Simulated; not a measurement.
# SiS2: field gradients as cell or settings change, part 4 of 4

Aim: follow the field gradients at the nuclei of SiS2 through further changes. The cell is a computed entry of the Materials Project. Its positions were relaxed in an earlier run. Planned: a check of ecutwfc with shift; xy shear strain of -4 %; a check of lower_state_search; xy shear strain of -1 %.

DFT, PBE, plane-wave PAW, default files, scalar-relativistic, as far as a step names no other. Earlier steps stand in the parts before.

## 5. Xy shear strain of -1 %

input.yaml reads:

```yaml
crystal:
  lattice:
    - [6.4239786121, -0.0321198931, 0.0]
    - [-0.039734281, 7.94685621, 0.0]
    - [-1.4298059042, 0.0071490295, 5.7030704257]
  atoms:
    - { symbol: Si, position: [0.1178660765, 0.3645091119, 0.6135592889] }
    - { symbol: Si, position: [0.8821339235, 0.8645091119, 0.8864407111] }
    - { symbol: Si, position: [0.8821339235, 0.6354908881, 0.3864407111] }
    - { symbol: Si, position: [0.1178660765, 0.1354908881, 0.1135592889] }
    - { symbol: S, position: [0.2224968161, 0.6047911047, 0.514294805] }
    - { symbol: S, position: [0.7775031839, 0.1047911047, 0.985705195] }
    - { symbol: S, position: [0.7775031839, 0.3952088953, 0.485705195] }
    - { symbol: S, position: [0.2224968161, 0.8952088953, 0.014294805] }
    - { symbol: S, position: [0.2458593321, 0.1446697029, 0.4872125] }
    - { symbol: S, position: [0.7541406679, 0.6446697029, 0.0127875] }
    - { symbol: S, position: [0.7541406679, 0.8553302971, 0.5127875] }
    - { symbol: S, position: [0.2458593321, 0.3553302971, 0.9872125] }
kpoints:
  mp_grid: { grid: [5, 4, 5] }
scf:
  occupations: { method: fermi_dirac, width: 0.02 }
hamiltonian:
  xc: pbe
  pseudopotentials: { kind: paw }
output:
  forces: true
  stress: true
  populations: true
  efg: { quadrupole_moments_barn: { S: -0.0694 }, contact_densities: true }
```

Command:

```console
> dft run input.yaml --threads 1 --pin off --max-ram 3072MiB --backend cpu --events-out ev --progress --plain --runs-dir out
```

Output:

```text
Warning: RAYON_NUM_THREADS=1 ignored (pool sized by the plan → 1); use --threads N
Engine: dft, x86_64-unknown-linux-gnu
Pseudopotentials: kind: paw
Pseudopotential: Si, paw, valence charge 4, recommended cutoff 420 eV (normal), Si.paw
Pseudopotential: S, paw, valence charge 6, recommended cutoff 420 eV (normal), S.paw
Functional definition: PBE
  parameter kappa = 0.804
  parameter beta = 0.06672455060314922
  exchange = pbe_x(kappa = kappa, mu = beta*pi^2/3)
  correlation = pbe_c(beta = beta)
Crystal: 12 atoms, lattice volume = 291.137 Å³
Basis set: ecut = 420 eV, 5691 PW (Γ), exchange–correlation on 90×108×80 points (8 copies of the dense FFT grid, shifted against one another)
Bands: 44, of which v1, the nominal top of the filled ones, is band 32 counted from 1 (31 counted from 0)
Symmetry: 2 space group operations
Space group: P-1 (ITA 2), of the structure as read, at distance tolerance 6.6e-5 Å
k-points: 51 of 100
Non-local potential: Si, projectors of the file, l = 0: 2, l = 1: 2, l = 2: 2
Non-local potential: S, projectors of the file, l = 0: 2, l = 1: 2, l = 2: 2
PAW form: soft (Blöchl's): semilocal exchange-correlation on the pseudo side does not see the compensation charge
PAW one-centre angular grid: Si, 110 points (default); XC on 64 Gauss nodes
PAW one-centre angular grid: S, 110 points (default); XC on 64 Gauss nodes
Initial density: superposition of atomic densities (neutral atoms: chi_scale 0, normalization atom), corrected by the library's trained network
Initial wavefunctions: pseudopotential atomic-orbital guess
Functional: x = pbe(κ = 0.804, μ = 0.2195149727645171), c = pbe(β = 0.06672455060314922)
SCF iter   1: F=—  HF=-9767.588011 eV  |F-HF|=—  |Δ(HF+E_count)|=         —  Δρ=1.33e-3  dr2=4.24e-3  ethr=1.77e-3  ⟨swp⟩=8.0  Hψ=11979  notcnv=0  defer=4
preconditioner: auto → Resta (q_TF=auto, 2.120 Å⁻¹)  ε∞=4.0  [insulator: Δε(μ)=3.192 eV  Ē_g=10.047 eV  σ=0.020 eV  W_gap=1.00  n_scr=44 (ndim 8)  ℏωp=17.4 eV  f_vac=0.024  D(μ)=0.00/eV (n_scr^D=0)  ε∞_Penn≈4.0]
SCF iter   2: F=—  HF=-9767.583196 eV  |F-HF|=—  |Δ(HF+E_count)|=   4.81e-3  Δρ=7.29e-4  dr2=1.26e-3  ethr=6.63e-6  ⟨swp⟩=2.3  Hψ=4343  notcnv=0  defer=337
SCF iter   3: F=—  HF=-9767.584750 eV  |F-HF|=—  |Δ(HF+E_count)|=   1.55e-3  Δρ=2.03e-4  dr2=2.63e-4  ethr=1.97e-6  ⟨swp⟩=2.0  Hψ=3360  notcnv=0  defer=337
SCF iter   4: F=—  HF=-9767.584749 eV  |F-HF|=—  |Δ(HF+E_count)|=   1.02e-6  Δρ=7.75e-5  dr2=2.69e-5  ethr=4.11e-7  ⟨swp⟩=2.0  Hψ=2980  notcnv=0  defer=337
SCF iter   5: F=—  HF=-9767.584815 eV  |F-HF|=—  |Δ(HF+E_count)|=   6.62e-5  Δρ=1.59e-5  dr2=1.05e-6  ethr=4.20e-8  ⟨swp⟩=2.0  Hψ=3248  notcnv=0  defer=337
SCF iter   6: F=—  HF=-9767.584817 eV  |F-HF|=—  |Δ(HF+E_count)|=   1.87e-6  Δρ=5.30e-6  dr2=1.29e-7  ethr=1.64e-9  ⟨swp⟩=2.0  Hψ=3398  notcnv=0  defer=337
SCF iter   7: F=-9767.584817 eV  HF=-9767.584817 eV  |F-HF|=1.12e-9  |Δ(HF+E_count)|=   9.41e-8  Δρ=1.65e-6  dr2=1.11e-8  ethr=1.56e-10  ⟨swp⟩=11.5  Hψ=11074  notcnv=0
SCF 1 converged in 7 iterations: F = -9767.584817 eV  dr2 = 1.11e-8
SCF converged after 7 iterations
Free energy (F): -9767.584817 eV
Harris-Foulkes:  -9767.584817 eV  (|F-HF|=1.12e-9)
Internal energy: -9767.584817 eV  (E = F + TS)
E sigma→0 (E₀):  -9767.584817 eV
Fermi energy:    4.337838 eV
--- Per-component energies (eV) ---
  E_band       = -155.336976
  E_kinetic    = 1024.294151
  E_local      = -1660.362597  (includes V_loc(G=0)·N_el)
  E_nonlocal   = 327.710864
  E_hartree    = 545.452369
  E_xc         = -999.100264
  E_vxc        = -888.101237  (∫ρ·V_xc dr)
  E_paw        = -6853.545077  (= ΣΔE_a)
  E_vpaw       = -49.782434  (= ΣTr[D̂ρ^β])
  E_aug_tail   = 0.000035  (compensation charges beyond the density's cutoff)
  E_ewald      = -2152.034297
  E_smearing   = -0.000000  (= −TS)
  E_closure    = -0.000000  (closes the sum)
  Σ components = -9767.584817   (vs F -9767.584817, Δ=0.00e0)
--- Forces (eV/Å), atoms counted from 1 ---
  atom   1  Si    -0.00992105    -0.09453632    -0.02482983
  atom   2  Si    -0.01440874     0.10770331    -0.04008332
  atom   3  Si     0.00992105     0.09453632     0.02482983
  atom   4  Si     0.01440874    -0.10770331     0.04008332
  atom   5  S      0.05407387     0.12270227    -0.03450134
  atom   6  S      0.04993826    -0.09670692    -0.02330309
  atom   7  S     -0.05407387    -0.12270227     0.03450134
  atom   8  S     -0.04993826     0.09670692     0.02330309
  atom   9  S     -0.06499311     0.08960698     0.02549223
  atom  10  S     -0.05600336    -0.09362978     0.03186669
  atom  11  S      0.06499311    -0.08960698    -0.02549223
  atom  12  S      0.05600336     0.09362978    -0.03186669
  max |Σ_I F_I| component: 6.94e-18 eV/Å
--- Stress (GPa, compression-positive) ---
        0.859885       0.569302      -0.011663
        0.569301       0.936323      -0.170207
       -0.011661      -0.170207       0.924909
  P = ⅓ Tr σ = 0.9070 GPa (9.070 kbar)
--- PAW observables at the nuclei: V_zz in 10²¹ V/m², potentials from the cell's mean, atoms counted from 1 ---
  atom   1  Si V_zz =    +0.678111   η = 0.6858   by run symmetry: allowed
            electrostatic potential = -1353.727465 V   contact ρ = 12808.517093 e/Å³
  atom   2  Si V_zz =    +0.807571   η = 0.4933   by run symmetry: allowed
            electrostatic potential = -1353.747905 V   contact ρ = 12808.470678 e/Å³
  atom   3  Si V_zz =    +0.678111   η = 0.6858   by run symmetry: allowed
            electrostatic potential = -1353.727465 V   contact ρ = 12808.517093 e/Å³
  atom   4  Si V_zz =    +0.807571   η = 0.4933   by run symmetry: allowed
            electrostatic potential = -1353.747905 V   contact ρ = 12808.470678 e/Å³
  atom   5  S  V_zz =   -13.296443   η = 0.6704   by run symmetry: allowed   C_q = +22.3126 MHz
            electrostatic potential = -1629.733143 V   contact ρ = 19769.774954 e/Å³
  atom   6  S  V_zz =   -13.476605   η = 0.5694   by run symmetry: allowed   C_q = +22.6149 MHz
            electrostatic potential = -1629.725595 V   contact ρ = 19769.901106 e/Å³
  atom   7  S  V_zz =   -13.296443   η = 0.6704   by run symmetry: allowed   C_q = +22.3126 MHz
            electrostatic potential = -1629.733143 V   contact ρ = 19769.774954 e/Å³
  atom   8  S  V_zz =   -13.476605   η = 0.5694   by run symmetry: allowed   C_q = +22.6149 MHz
            electrostatic potential = -1629.725595 V   contact ρ = 19769.901106 e/Å³
  atom   9  S  V_zz =   -14.298860   η = 0.7053   by run symmetry: allowed   C_q = +23.9947 MHz
            electrostatic potential = -1629.732537 V   contact ρ = 19769.045192 e/Å³
  atom  10  S  V_zz =   -14.048858   η = 0.7234   by run symmetry: allowed   C_q = +23.5752 MHz
            electrostatic potential = -1629.742115 V   contact ρ = 19768.902496 e/Å³
  atom  11  S  V_zz =   -14.298860   η = 0.7053   by run symmetry: allowed   C_q = +23.9947 MHz
            electrostatic potential = -1629.732537 V   contact ρ = 19769.045192 e/Å³
  atom  12  S  V_zz =   -14.048858   η = 0.7234   by run symmetry: allowed   C_q = +23.5752 MHz
            electrostatic potential = -1629.742115 V   contact ρ = 19768.902496 e/Å³
--- Band table (eV; the first three rows and the last of 51) ---
  k-point 0: bands = ["-11.4348", "-10.5730", "-10.3085", "-9.2209", "-9.0257", "-8.9669", "-8.9490", "-8.6904", "-5.1829", "-3.8931", "-2.7957", "-2.7954", "-1.6025", "-1.4669", "-1.3973", "-1.0849", "-1.0121", "-0.7832", "0.3868", "0.4126", "0.5318", "0.7221", "1.0461", "1.1995", "1.4973", "1.9112", "2.1388", "2.1816", "2.4037", "2.4648", "2.5094", "2.5485", "5.9135", "6.6848", "6.6929", "6.7002", "6.9307", "7.6461", "7.8920", "8.0688", "8.2834", "8.3428", "8.8233", "9.0232"]
  k-point 1: bands = ["-11.3472", "-10.6332", "-10.2107", "-9.2311", "-9.1610", "-9.0086", "-9.0015", "-8.7581", "-4.9163", "-3.6720", "-3.0660", "-2.8066", "-1.7402", "-1.6188", "-1.1600", "-1.1243", "-0.7872", "-0.4986", "0.2993", "0.4515", "0.4640", "0.6590", "1.0558", "1.2673", "1.4197", "1.8980", "2.0723", "2.1768", "2.2646", "2.3343", "2.4321", "2.4572", "6.2030", "6.5801", "6.7045", "6.8986", "7.0890", "7.7814", "7.7903", "8.0529", "8.1783", "8.2081", "8.6467", "8.7852"]
  k-point 2: bands = ["-11.1134", "-10.8297", "-9.9364", "-9.5492", "-9.2290", "-9.1532", "-8.9444", "-8.8627", "-4.3125", "-3.6428", "-3.2544", "-2.9476", "-1.7893", "-1.6482", "-1.0253", "-0.8992", "-0.4434", "-0.3140", "0.2134", "0.3026", "0.4183", "0.8042", "0.8248", "0.9653", "1.2974", "1.4661", "2.1357", "2.2446", "2.3532", "2.3613", "2.3985", "2.4671", "6.0961", "6.2739", "6.7968", "6.9638", "7.5381", "7.6286", "7.6795", "7.9884", "8.1747", "8.3192", "8.7771", "8.7985"]
  k-point 50: bands = ["-11.2407", "-10.8005", "-10.0306", "-9.4005", "-9.1107", "-9.0523", "-8.9686", "-8.8361", "-4.8093", "-3.9871", "-2.8485", "-2.5667", "-1.6924", "-1.3652", "-1.3456", "-1.1506", "-0.5904", "-0.4721", "0.0468", "0.2895", "0.7614", "0.8888", "0.9935", "1.1211", "1.4292", "1.5688", "1.9159", "2.0779", "2.1565", "2.3453", "2.4775", "2.5911", "6.1201", "6.5418", "6.7875", "7.0327", "7.1911", "7.5178", "7.7501", "8.0397", "8.1961", "8.4775", "8.7430", "8.8844"]
--- Löwdin populations: 12 sites ---
  site symbol       q [e]
     0     Si      3.2631
     1     Si      3.2634
     2     Si      3.2631
     3     Si      3.2634
     4      S      6.2346
     5      S      6.2360
     6      S      6.2346
     7      S      6.2360
     8      S      6.2376
     9      S      6.2357
    10      S      6.2376
    11      S      6.2357
  spilling = 0.016549 (of n_electrons = 64.000000)
```

Wall time 37 s (1 thread of an x86-64 CPU, shared host); peak memory 0.82 GiB.

State: gap on the mesh 3.20 eV, largest force 0.138 eV/Å, pressure 0.9 GPa.

What changed since step 1 (V_zz in 10²¹ V/m²):

```csv
site,atoms,"V_zz, PBE relaxed","V_zz, changed cell","η, PBE relaxed","η, changed cell"
Si,"1, 3",0.73,0.68,0.58,0.69
Si,"2, 4",0.73,0.81,0.58,0.49
S5,"5, 7",-13.39,-13.30,0.62,0.67
S5,"6, 8",-13.39,-13.48,0.62,0.57
S9,"9, 11",-14.17,-14.30,0.71,0.71
S9,"10, 12",-14.17,-14.05,0.71,0.72
```

The sizes of the gradients above 0.15 moved by 0.9 % in the median, 10 % at the site that moves most (small gradients counted from 0.15; Si, 0.73 to 0.81).

## 6. Simulated spectra, from step 5

These are for the changed cell of step 5 (xy shear strain of -1 %, ions not relaxed; gap on the mesh 3.20 eV, largest force 0.138 eV/Å, pressure 0.9 GPa).

³³S (I = 3/2, Q = -69.40 mb) at 28.2 T, Larmor frequency 92.3 MHz. Second-order quadrupolar shifts of the central transition; chemical shifts are not computed, so all sites share one zero.

```
site  count  C_Q (MHz)     η  ν_Q (MHz)  δ_QIS (ppm)
  S5      2       22.3  0.67       11.2      -1681.2
  S6      2       22.6  0.57       11.3      -1664.4
  S9      2       24.0  0.71       12.0      -1971.3
 S10      2       23.6  0.72       11.8      -1917.0
```

³³S central transition, static powder:

(kHz, intensity): (-938.2, 1), (-827.7, 16), (-717.3, 34), (-606.8, 45), (-496.4, 50), (-385.9, 58), (-275.5, 72), (-165.1, 100), (-54.6, 87), (55.8, 86), (166.3, 80), (276.7, 41), (387.1, 22), (497.6, 1)

## 7. What came out

This closing draws on all 4 parts.

| quantity | value |
| --- | --- |
| state (step 1) | gap on the mesh 3.21 eV, largest force 0.013 eV/Å, pressure 0.9 GPa |
| V_zz by site, step 1 (10²¹ V/m²) | Si 0.73, S5 -13.39, S9 -14.17 |
| largest C_Q in size, step 1 | 23.8 MHz, ³³S at S9 |
| step 2 (basis.ecutwfc = 18.4 Ry, kpoints.mp_grid.shift = [0.5, 0.5, 0.5]) against step 1 | 0.7 % in the median, 0.7 % at the site that moves most (small gradients counted from 0.15; S9, -14.173 to -14.069); coarse settings |
| step 3 (xy shear strain of -4 %) against step 1 | 4 % in the median, 54 % at the site that moves most (small gradients counted from 0.15; Si, 0.73 to 1.12), with a change of sign at Si |
| step 4 (scf.lower_state_search = standard) against step 1 | less than 0.1 % at any site |
| step 5 (xy shear strain of -1 %) against step 1 | 0.9 % in the median, 10 % at the site that moves most (small gradients counted from 0.15; Si, 0.73 to 0.81) |

In words: Site S9 (2 Si at 2.14–2.15 Å, angle 107°) carries the largest gradient. Against step 1, step 3 (xy shear strain of -4 %) moves the gradients by up to 54 % in size at the worst site (4 % in the median). Against step 1, step 5 (xy shear strain of -1 %) moves the gradients by up to 10 % at the worst site (0.9 % in the median). For step 5: at 28.2 T the ³³S line of the largest coupling listed spans about 1300 kHz, too broad for magic-angle spinning to narrow; it calls for wide-line methods.

These are semilocal Kohn-Sham gaps, which aren't the measured quantity. Such gaps usually fall short of the measured ones.
